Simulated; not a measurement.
# InAg3: response to strain

InAg3 is deformed so: zz strain of -2 %. What stress and forces result, by LAPW, PAW and all-electron datasets made for the crystal?

Computed with an electronic-structure code (DFT PBEsol, scalar-relativistic, unless a step's input says otherwise).

**1. The starting structure**

The structure is cubic, space group Pm-3m (No. 221). Conventional cell: a = 4.144 Å, b = 4.144 Å, c = 4.144 Å, α = 90.00°, β = 90.00°, γ = 90.00°. In (site symmetry m-3m) is surrounded by 12 Ag at 2.93 Å. Ag (site symmetry 4/mmm) is surrounded by 4 In at 2.93 Å and 8 Ag at 2.93 Å.

As a file:

```cif
data_structure
_symmetry_space_group_name_H-M 'Pm-3m'
_symmetry_Int_Tables_number 221
_cell_length_a 4.1440
_cell_length_b 4.1440
_cell_length_c 4.1440
_cell_angle_alpha 90.000
_cell_angle_beta 90.000
_cell_angle_gamma 90.000
_cell_volume 71.16
loop_
_atom_site_label
_atom_site_type_symbol
_atom_site_symmetry_multiplicity
_atom_site_Wyckoff_symbol
_atom_site_fract_x
_atom_site_fract_y
_atom_site_fract_z
_atom_site_occupancy
In1 In 1 a 0.00000 0.00000 0.00000 1
Ag1 Ag 3 c 0.00000 0.50000 0.50000 1
```

The file gives the conventional cell by its symmetry; the runs use the cell typed in the input.

Atoms are numbered in the order of the input: In1, Ag2, Ag3, Ag4.

**2. After the deformation**

Space group Pm-3m before, P4/mmm after.

**3. All-electron LAPW**

input.yaml reads:

```yaml
crystal:
  lattice:
    - [4.144, 0.0, 0.0]
    - [0.0, 4.144, 0.0]
    - [0.0, 0.0, 4.06112]
  atoms:
    - { symbol: In, position: [0.0, 0.0, 0.0] }
    - { symbol: Ag, position: [0.0, 0.5, 0.5] }
    - { symbol: Ag, position: [0.5, 0.0, 0.5] }
    - { symbol: Ag, position: [0.5, 0.5, 0.0] }
kpoints:
  mp_grid: { grid: [9, 9, 9] }
  band_path:
    path:
      - [0.0, 0.0, 0.0]
      - [0.0, 0.5, 0.0]
      - [0.5, 0.5, 0.0]
      - [0.0, 0.0, 0.0]
      - [0.0, 0.0, 0.5]
      - [0.0, 0.5, 0.5]
      - [0.5, 0.5, 0.5]
      - [0.0, 0.0, 0.5]
      - [0.0, 0.5, 0.0]
    npoints: 5
scf:
  occupations: { method: fermi_dirac, width: 0.05 }
hamiltonian:
  xc: pbesol
  pseudopotentials: { kind: all_electron, lapw: { basis_error: 0.0005 } }
output:
  forces: true
  stress: true
  eigenvalues: true
```

Launch:

```console
$ dft run input.yaml --threads 1 --pin off --max-ram 4096MiB --backend cpu --events-out ev --progress --plain --runs-dir out
```

Standard output:

```text
LAPW: plane waves up to 8.194 Å⁻¹, error target 5.0e-4 eV per atom; small_component_spin mean_spin; Ag in spheres of 1.451 Å, 19 of its electrons in bands, Dirac shells []; In in spheres of 1.451 Å, 21 of its electrons in bands, Dirac shells []
Engine: dft
Pseudopotentials: kind: all_electron
Pseudopotential: In, LAPW, valence charge 21, Koelling and Harmon's equation, gaussian nucleus
Pseudopotential: Ag, LAPW, valence charge 19, Koelling and Harmon's equation, gaussian nucleus
Functional definition: PBEsol
  exchange = pbesol_x
  correlation = pbesol_c
Crystal: 4 atoms, lattice volume = 69.741 Å³
Basis set: ecut = 255.835657686292 eV, 651 PW (Γ), exchange–correlation at level 2
Bands: 47, of which v1, the nominal top of the filled ones, is band 39 counted from 1 (38 counted from 0)
Symmetry: 16 space group operations
Space group: P4/mmm (ITA 123), of the structure as read, at distance tolerance 4.1e-5 Å
k-points: 75 of 729
Non-local potential: In, projectors of the file, none
Non-local potential: Ag, projectors of the file, none
Initial density: superposition of atomic densities (chi_scale 0.1, normalization cell, long waves kept (reshape's long-wave potential 0.00 eV rms))
Initial wavefunctions: plane waves of lowest kinetic energy (no species holds an atomic orbital)
Functional: x = pbesol(κ = 0.804, μ = 0.12345679012345678), c = pbesol(β = 0.046)
iter 1 solved again at ethr=3.62e-4 eV; its pass at ethr=1.00e-1 eV (dr2=2.82e-1 eV) is discarded
SCF iter   1: F=—  HF=-593739.001994 eV  |F-HF|=—  |Δ(HF+E_count)|=         —  Δρ=2.25e-2  dr2=2.84e-1  ethr=3.62e-4  ⟨swp⟩=2.3  Hψ=24771  notcnv=0
preconditioner: auto → Kerker (q_TF=auto, 2.780 Å⁻¹)  [metal: Δε(μ)=0.035 eV  Ē_g=12.443 eV  σ=0.050 eV  W_gap=0.17  n_scr=26 (ndim 8)  ℏωp=30.2 eV  f_vac=0.000  D(μ)=1.91/eV (n_scr^D=18)]
SCF iter   2: F=—  HF=-593738.127010 eV  |F-HF|=—  |Δ(HF+E_count)|=   8.75e-1  Δρ=6.06e-3  dr2=4.69e-2  ethr=3.62e-4  ⟨swp⟩=3.0  Hψ=12025  notcnv=0
SCF iter   3: F=—  HF=-593737.820063 eV  |F-HF|=—  |Δ(HF+E_count)|=   3.07e-1  Δρ=6.24e-3  dr2=2.16e-2  ethr=6.01e-5  ⟨swp⟩=3.0  Hψ=11582  notcnv=0
SCF iter   4: F=—  HF=-593737.808059 eV  |F-HF|=—  |Δ(HF+E_count)|=         —  Δρ=2.70e-3  dr2=5.43e-3  ethr=2.77e-5  ⟨swp⟩=2.0  Hψ=10213  notcnv=0
the basis was enlarged: its passes take 164.0 KiB over the memory plan, 1 of 1 planned eigensolver slots
SCF iter   5: F=—  HF=-593737.807838 eV  |F-HF|=—  |Δ(HF+E_count)|=   2.21e-4  Δρ=1.32e-3  dr2=1.44e-3  ethr=6.96e-6  ⟨swp⟩=2.0  Hψ=10212  notcnv=0
SCF iter   6: F=—  HF=-593737.807999 eV  |F-HF|=—  |Δ(HF+E_count)|=   1.61e-4  Δρ=4.31e-4  dr2=1.62e-4  ethr=1.85e-6  ⟨swp⟩=2.0  Hψ=10212  notcnv=0
SCF iter   7: F=—  HF=-593737.808033 eV  |F-HF|=—  |Δ(HF+E_count)|=   3.40e-5  Δρ=1.61e-4  dr2=2.43e-5  ethr=2.07e-7  ⟨swp⟩=2.0  Hψ=10212  notcnv=0
SCF iter   8: F=—  HF=-593737.807998 eV  |F-HF|=—  |Δ(HF+E_count)|=   3.51e-5  Δρ=1.16e-4  dr2=6.17e-6  ethr=3.11e-8  ⟨swp⟩=2.1  Hψ=10228  notcnv=0
iter 9 solved again at ethr=5.43e-10 eV; its pass at ethr=7.91e-9 eV (dr2=4.24e-7 eV) is discarded
SCF iter   9: F=—  HF=-593737.807998 eV  |F-HF|=—  |Δ(HF+E_count)|=   4.55e-7  Δρ=2.50e-5  dr2=4.23e-7  ethr=5.43e-10  ⟨swp⟩=2.0  Hψ=17431  notcnv=0
SCF iter  10: F=-593737.807998 eV  HF=-593737.807998 eV  |F-HF|=3.10e-8  |Δ(HF+E_count)|=   1.28e-8  Δρ=5.51e-6  dr2=4.75e-8  ethr=5.43e-10  ⟨swp⟩=2.0  Hψ=10212  notcnv=0
SCF 1 converged in 10 iterations: F = -593737.807998 eV  dr2 = 4.75e-8
NSCF: frozen V_eff on 41 k-points
SCF converged after 10 iterations
Free energy (F): -593737.807998 eV
Harris-Foulkes:  -593737.807998 eV  (|F-HF|=3.10e-8)
Internal energy: -593737.791125 eV  (E = F + TS)
E sigma→0 (E₀):  -593737.799562 eV
Entropy (-TS):   -0.016873 eV (-4.218 meV/atom)
Fermi energy:    19.398380 eV
--- Per-component energies (eV) ---
  E_band       = -1046.936249
  E_kinetic    = 621393.256695
  E_xc         = -16273.338030
  E_electrostatic = -1198857.709790  (all electrons and nuclei)
  E_smearing   = -0.016873  (= −TS)
  E_closure    = 0.000000  (closes the sum)
  E_atoms      = -593724.723899  (free atoms, spherical and without spin; not in F)
  Σ components = -593737.807998   (vs F -593737.807998, Δ=0.00e0)
  Basis errors (estimates in eV, not in F): energy 1.2e-4 per atom: plane waves 9.9e-5 (5.0e-5 summed), levels above the bands 2.0e-77, relativity 8.1e-9, radial functions 1.8e-5, core shells 4.3e-7; eigenvalues (radial functions only) 4.2e-7; not estimated: angular momenta, meshes, grids; target (lapw.basis_error) 5.0e-4; muffin-tin radii Ag 1.451 Å, In 1.451 Å
--- Forces (eV/Å), atoms counted from 1 ---
  atom   1  In    -0.00000000     0.00000000     0.00000000
  atom   2  Ag     0.00000000     0.00000000     0.00000000
  atom   3  Ag    -0.00000000     0.00000000     0.00000000
  atom   4  Ag     0.00000000     0.00000000     0.00000000
  max |Σ_I F_I| component: 2.35e-30 eV/Å
--- Stress (GPa, compression-positive) ---
        2.013752       0.000000       0.000000
        0.000000       2.013752       0.000000
        0.000000       0.000000       1.562774
  P = ⅓ Tr σ = 1.8634 GPa (18.634 kbar)
--- Band table (eV; the first three rows and the last of 75) ---
  k-point 0: bands = ["-96.1335", "-73.0604", "-73.0495", "-73.0202", "-54.6595", "-54.6545", "-54.6545", "-36.6067", "-36.5988", "-36.5988", "-36.5735", "-36.5500", "-36.5500", "-36.4714", "-36.4714", "-36.4559", "4.5583", "4.5666", "4.5992", "4.5992", "4.6122", "9.6997", "12.4475", "13.1351", "13.1351", "13.1505", "13.3506", "13.3793", "14.7504", "14.7504", "14.8128", "15.3678", "15.4573", "15.7684", "16.0108", "16.0974", "16.0974", "18.9070", "18.9070", "19.2257", "22.5255", "24.0588", "24.4081", "27.4593", "27.4593", "27.6441", "28.6499"]
  k-point 1: bands = ["-96.1334", "-73.0602", "-73.0495", "-73.0204", "-54.6596", "-54.6545", "-54.6545", "-36.6047", "-36.5978", "-36.5978", "-36.5736", "-36.5493", "-36.5493", "-36.4730", "-36.4730", "-36.4581", "4.5701", "4.5703", "4.6018", "4.6018", "4.6133", "9.8235", "12.5151", "13.1672", "13.1712", "13.1712", "13.3561", "13.4162", "14.6851", "14.6851", "14.7864", "15.3662", "15.3924", "15.7149", "15.9148", "15.9148", "16.0109", "18.4278", "19.2438", "19.2438", "22.7546", "24.0922", "25.1622", "27.3273", "27.3822", "27.3822", "28.2977"]
  k-point 2: bands = ["-96.1334", "-73.0598", "-73.0495", "-73.0208", "-54.6596", "-54.6545", "-54.6545", "-36.5994", "-36.5952", "-36.5952", "-36.5739", "-36.5475", "-36.5475", "-36.4775", "-36.4775", "-36.4640", "4.5796", "4.6000", "4.6085", "4.6085", "4.6161", "10.1877", "12.7022", "13.2121", "13.2679", "13.2717", "13.2717", "13.6025", "14.5315", "14.5315", "14.7172", "15.2097", "15.3556", "15.5292", "15.5292", "15.5656", "16.0114", "17.0223", "20.0729", "20.0729", "22.8462", "24.2030", "26.3979", "26.5772", "26.5772", "27.2381", "27.3770"]
  k-point 74: bands = ["-96.1334", "-73.0543", "-73.0540", "-73.0217", "-54.6597", "-54.6546", "-54.6546", "-36.6169", "-36.6090", "-36.6087", "-36.5761", "-36.5398", "-36.5143", "-36.5141", "-36.4627", "-36.4398", "4.5648", "4.5650", "4.5804", "4.6874", "4.6941", "11.4156", "13.0779", "13.1472", "13.1670", "13.9527", "14.0068", "14.0554", "14.7196", "14.8523", "14.8726", "14.9287", "14.9900", "15.6259", "15.6581", "15.8449", "16.4719", "17.1416", "17.1702", "18.2174", "19.4285", "21.4509", "21.4881", "22.0453", "32.4092", "32.5251", "32.9237"]
```

Wall time 1.7 min (1 thread of Arm Neoverse V1, shared host); peak memory 0.81 GiB.

In short: pressure 1.86 GPa; no gap.

**4. PAW on the default files**

input.yaml reads:

```yaml
crystal:
  lattice:
    - [4.144, 0.0, 0.0]
    - [0.0, 4.144, 0.0]
    - [0.0, 0.0, 4.06112]
  atoms:
    - { symbol: In, position: [0.0, 0.0, 0.0] }
    - { symbol: Ag, position: [0.0, 0.5, 0.5] }
    - { symbol: Ag, position: [0.5, 0.0, 0.5] }
    - { symbol: Ag, position: [0.5, 0.5, 0.0] }
kpoints:
  mp_grid: { grid: [9, 9, 9] }
scf:
  occupations: { method: fermi_dirac, width: 0.05 }
hamiltonian:
  xc: pbesol
  pseudopotentials: { kind: paw }
output:
  forces: true
  stress: true
  eigenvalues: true
  efg: { contact_densities: true }
  write_density: true
  write_potential: true
  elf: true
  volumetric_format: npy
```

Launch:

```console
$ dft run input.yaml --threads 1 --pin off --max-ram 4096MiB --backend cpu --events-out ev --progress --plain --runs-dir out
```

Standard output:

```text
Ag, In: output.efg is read without spin–orbit coupling, which moves field gradients at and beside such atoms by some per cent and up to a factor of two; PAW files take it under magnetization.noncollinear and magnetization.spin_orbit
[... 1 set-up line as earlier in the session ...]
Pseudopotentials: kind: paw
Pseudopotential: In, paw, valence charge 13, recommended cutoff 420 eV (normal)
Pseudopotential: Ag, paw, valence charge 19, recommended cutoff 420 eV (normal)
[... 3 set-up lines as earlier in the session ...]
Crystal: 4 atoms, lattice volume = 69.741 Å³
Basis set: ecut = 420 eV, 1357 PW (Γ), exchange–correlation on 60×60×60 points (8 copies of the dense FFT grid, shifted against one another)
Bands: 42, of which v1, the nominal top of the filled ones, is band 35 counted from 1 (34 counted from 0)
[... 2 set-up lines as earlier in the session ...]
k-points: 75 of 729
Non-local potential: In, projectors of the file, l = 0: 2, l = 1: 2, l = 2: 2, l = 3: 2
Non-local potential: Ag, projectors of the file, l = 0: 3, l = 1: 2, l = 2: 2, l = 3: 1
PAW form: soft (Blöchl's): semilocal exchange-correlation on the pseudo side does not see the compensation charge
PAW frozen core: In, regenerated for the run's functional, and the local potential with it (the file was generated under x = pbe(κ = 0.804, μ = 0.2195149727645171), c = pbe(β = 0.06672455060314922))
PAW frozen core: Ag, regenerated for the run's functional, and the local potential with it (the file was generated under x = pbe(κ = 0.804, μ = 0.2195149727645171), c = pbe(β = 0.06672455060314922))
PAW one-centre angular grid: In, 590 points (default); XC on 64 Gauss nodes
PAW one-centre angular grid: Ag, 590 points (default); XC on 64 Gauss nodes
Initial density: superposition of atomic densities (neutral atoms: chi_scale 0, normalization atom), corrected by the library's trained network
Initial wavefunctions: pseudopotential atomic-orbital guess
[... 1 set-up line as earlier in the session ...]
SCF iter   1: F=—  HF=-28092.378584 eV  |F-HF|=—  |Δ(HF+E_count)|=         —  Δρ=8.22e-3  dr2=4.16e-2  ethr=1.77e-3  ⟨swp⟩=6.2  Hψ=10940  notcnv=0  defer=13
preconditioner: auto → Kerker (q_TF=auto, 2.730 Å⁻¹)  [metal: Δε(μ)=0.034 eV  Ē_g=12.320 eV  σ=0.050 eV  W_gap=0.16  n_scr=26 (ndim 8)  ℏωp=30.2 eV  f_vac=0.000  D(μ)=2.13/eV (n_scr^D=18)]
SCF iter   2: F=—  HF=-28092.367434 eV  |F-HF|=—  |Δ(HF+E_count)|=   1.11e-2  Δρ=2.34e-3  dr2=3.22e-3  ethr=5.94e-5  ⟨swp⟩=2.3  Hψ=5544  notcnv=0  defer=140
SCF iter   3: F=—  HF=-28092.366496 eV  |F-HF|=—  |Δ(HF+E_count)|=   9.38e-4  Δρ=8.99e-4  dr2=4.36e-4  ethr=4.60e-6  ⟨swp⟩=2.1  Hψ=4078  notcnv=0  defer=140
SCF iter   4: F=—  HF=-28092.366385 eV  |F-HF|=—  |Δ(HF+E_count)|=   1.11e-4  Δρ=1.78e-4  dr2=4.45e-5  ethr=6.22e-7  ⟨swp⟩=2.5  Hψ=5076  notcnv=0  defer=140
SCF iter   5: F=—  HF=-28092.366381 eV  |F-HF|=—  |Δ(HF+E_count)|=   3.54e-6  Δρ=6.01e-5  dr2=5.37e-6  ethr=6.36e-8  ⟨swp⟩=2.5  Hψ=4295  notcnv=0  defer=140
SCF iter   6: F=—  HF=-28092.366380 eV  |F-HF|=—  |Δ(HF+E_count)|=   1.74e-6  Δρ=1.89e-5  dr2=2.58e-7  ethr=7.68e-9  ⟨swp⟩=2.1  Hψ=4318  notcnv=0  defer=140
SCF iter   7: F=-28092.366380 eV  HF=-28092.366380 eV  |F-HF|=1.39e-8  |Δ(HF+E_count)|=   7.21e-8  Δρ=5.17e-6  dr2=2.43e-8  ethr=1.43e-10  ⟨swp⟩=11.9  Hψ=20649  notcnv=0
SCF 1 converged in 7 iterations: F = -28092.366380 eV  dr2 = 2.43e-8
SCF converged after 7 iterations
Free energy (F): -28092.366380 eV
Harris-Foulkes:  -28092.366380 eV  (|F-HF|=1.39e-8)
Internal energy: -28092.349501 eV  (E = F + TS)
E sigma→0 (E₀):  -28092.357940 eV
Entropy (-TS):   -0.016878 eV (-4.220 meV/atom)
Fermi energy:    17.108461 eV
--- Per-component energies (eV) ---
  E_band       = -687.110500
  E_kinetic    = 1827.204892
  E_local      = -7714.920795  (includes V_loc(G=0)·N_el)
  E_nonlocal   = 614.582732
  E_hartree    = 3463.264377
  E_xc         = -766.410798
  E_vxc        = -805.587550  (∫ρ·V_xc dr)
  E_paw        = -15586.851187  (= ΣΔE_a)
  E_vpaw       = -1534.907653  (= ΣTr[D̂ρ^β])
  E_aug_tail   = 0.000946  (compensation charges beyond the density's cutoff)
  E_ewald      = -9930.423788
  E_core_change = 1.204120  (= ΣΔE_core)
  E_smearing   = -0.016878  (= −TS)
  E_closure    = 0.000000  (closes the sum)
  Σ components = -28092.366380   (vs F -28092.366380, Δ=0.00e0)
--- Forces (eV/Å), atoms counted from 1 ---
  atom   1  In     0.00000000     0.00000000     0.00000000
  atom   2  Ag     0.00000000    -0.00000000     0.00000000
  atom   3  Ag     0.00000000     0.00000000     0.00000000
  atom   4  Ag     0.00000000     0.00000000     0.00000000
  max |Σ_I F_I| component: 6.71e-29 eV/Å
--- Stress (GPa, compression-positive) ---
        2.026433       0.000000       0.000000
        0.000000       2.026433       0.000000
        0.000000       0.000000       1.576135
  P = ⅓ Tr σ = 1.8763 GPa (18.763 kbar)
--- PAW observables at the nuclei: V_zz in 10²¹ V/m², potentials from the cell's mean, atoms counted from 1 ---
  atom   1  In V_zz =    +0.848148   η = 0.0000   by run symmetry: allowed
            electrostatic potential = -7945.899929 V   contact ρ = 1131359.195979 e/Å³
  atom   2  Ag V_zz =    -4.298438   η = 0.1600   by run symmetry: allowed
            electrostatic potential = -7483.078522 V   contact ρ = 947000.819247 e/Å³
  atom   3  Ag V_zz =    -4.298438   η = 0.1600   by run symmetry: allowed
            electrostatic potential = -7483.078522 V   contact ρ = 947000.819247 e/Å³
  atom   4  Ag V_zz =    -3.121535   η = 0.0000   by run symmetry: allowed
            electrostatic potential = -7483.108908 V   contact ρ = 947000.378937 e/Å³
--- Band table (eV; the first three rows and the last of 75) ---
  k-point 0: bands = ["-75.3525", "-75.3417", "-75.3123", "-38.9018", "-38.8935", "-38.8935", "-38.8694", "-38.8451", "-38.8451", "-38.7626", "-38.7626", "-38.7470", "2.2661", "2.2752", "2.3071", "2.3071", "2.3208", "7.4087", "10.1601", "10.8464", "10.8464", "10.8620", "11.0599", "11.0884", "12.4591", "12.4591", "12.5220", "13.0804", "13.1697", "13.4770", "13.7223", "13.8088", "13.8088", "16.6179", "16.6179", "16.9365", "20.2347", "21.7670", "22.1163", "25.1751", "25.1751", "25.3595"]
  k-point 1: bands = ["-75.3523", "-75.3417", "-75.3125", "-38.8999", "-38.8925", "-38.8925", "-38.8695", "-38.8445", "-38.8445", "-38.7642", "-38.7642", "-38.7492", "2.2779", "2.2789", "2.3098", "2.3098", "2.3219", "7.5325", "10.2278", "10.8787", "10.8825", "10.8825", "11.0653", "11.1256", "12.3939", "12.3939", "12.4956", "13.0789", "13.1048", "13.4235", "13.6262", "13.6262", "13.7225", "16.1382", "16.9545", "16.9545", "20.4639", "21.8006", "22.8711", "25.0419", "25.0973", "25.0973"]
  k-point 2: bands = ["-75.3519", "-75.3417", "-75.3129", "-38.8948", "-38.8900", "-38.8900", "-38.8698", "-38.8426", "-38.8426", "-38.7685", "-38.7685", "-38.7549", "2.2882", "2.3079", "2.3165", "2.3165", "2.3247", "7.8968", "10.4149", "10.9237", "10.9772", "10.9828", "10.9828", "11.3119", "12.2408", "12.2408", "12.4263", "12.9220", "13.0682", "13.2407", "13.2407", "13.2744", "13.7229", "14.7324", "17.7835", "17.7835", "20.5559", "21.9118", "24.1093", "24.2909", "24.2909", "24.9524"]
  k-point 74: bands = ["-75.3465", "-75.3462", "-75.3138", "-38.9127", "-38.9048", "-38.9045", "-38.8660", "-38.8356", "-38.8099", "-38.8098", "-38.7525", "-38.7301", "2.2727", "2.2729", "2.2889", "2.3959", "2.4019", "9.1247", "10.7893", "10.8586", "10.8784", "11.6628", "11.7166", "11.7652", "12.4319", "12.5636", "12.5847", "12.6384", "12.6989", "13.3362", "13.3685", "13.5552", "14.1816", "14.8511", "14.8798", "15.9294", "17.1367", "19.1603", "19.1975", "19.7552", "30.1232", "30.2394"]
```

It took 17 s on 1 thread of Arm Neoverse V1, shared host; peak memory 0.5 GiB.

Read from it: pressure 1.88 GPa; no gap; Vzz In1 0.85 (η = 0.00), Ag2 -4.30 (η = 0.16), Ag4 -3.12 (η = 0.00) (10²¹ V/m²).

Density in a lattice plane of the grid's cell (edges 4.14 and 4.06 Å, at 0.000 of the third edge), which holds In and Ag.

Ten even steps from ' ' (0.10 e/Å³) to '@' (19.70 e/Å³):
```
++==--::                                  ::--==
----::..                                  ..::--
......                                      ....
                                                
                                                
                                                
                  ....::::::....                
                  ::--++++++--::                
                ..--++##%%##++--..              
                ..--**@@@@@@**--..              
                ..--++##%%##++--..              
                  ::--++++++--::                
                  ....::::::....                
                                                
                                                
                                                
......                                      ....
----::..                                  ..::--
++==--::                                  ::--==
**++==::..                              ..::==++
```
Columns run along the first of these edges and rows up along the second, over one cell in 24 and 20 even steps from the bottom left corner. Atoms in the plane (fractional): In at (0.00, 0.00), Ag at (0.50, 0.50).

ELF in the same plane.

Values, 12 rows by 12 columns:
```
0.01 0.06 0.23 0.22 0.24 0.20 0.17 0.20 0.24 0.22 0.23 0.06
0.18 0.23 0.24 0.22 0.23 0.19 0.18 0.19 0.23 0.22 0.24 0.23
0.24 0.22 0.22 0.23 0.20 0.23 0.26 0.23 0.20 0.23 0.22 0.22
0.23 0.24 0.23 0.20 0.28 0.44 0.51 0.44 0.28 0.20 0.23 0.24
0.20 0.20 0.19 0.23 0.44 0.62 0.72 0.62 0.44 0.23 0.19 0.20
0.18 0.18 0.18 0.25 0.50 0.71 0.84 0.71 0.50 0.25 0.18 0.18
0.20 0.20 0.19 0.23 0.44 0.62 0.72 0.62 0.44 0.23 0.19 0.20
0.23 0.24 0.23 0.20 0.28 0.44 0.51 0.44 0.28 0.20 0.23 0.24
0.24 0.22 0.22 0.23 0.20 0.23 0.26 0.23 0.20 0.23 0.22 0.22
0.18 0.23 0.24 0.22 0.23 0.19 0.18 0.19 0.23 0.22 0.24 0.23
0.01 0.06 0.23 0.22 0.24 0.20 0.17 0.20 0.24 0.22 0.23 0.06
0.00 0.01 0.19 0.23 0.24 0.20 0.17 0.20 0.24 0.23 0.19 0.01
```
Columns run along the first of these edges and rows up along the second, over one cell in 12 and 12 even steps from the bottom left corner. Atoms in the plane (fractional): In at (0.00, 0.00), Ag at (0.50, 0.50).

Both are smooth fields of the valence electrons: close to the nuclei they are not physical.

[end of part 1 of 2]
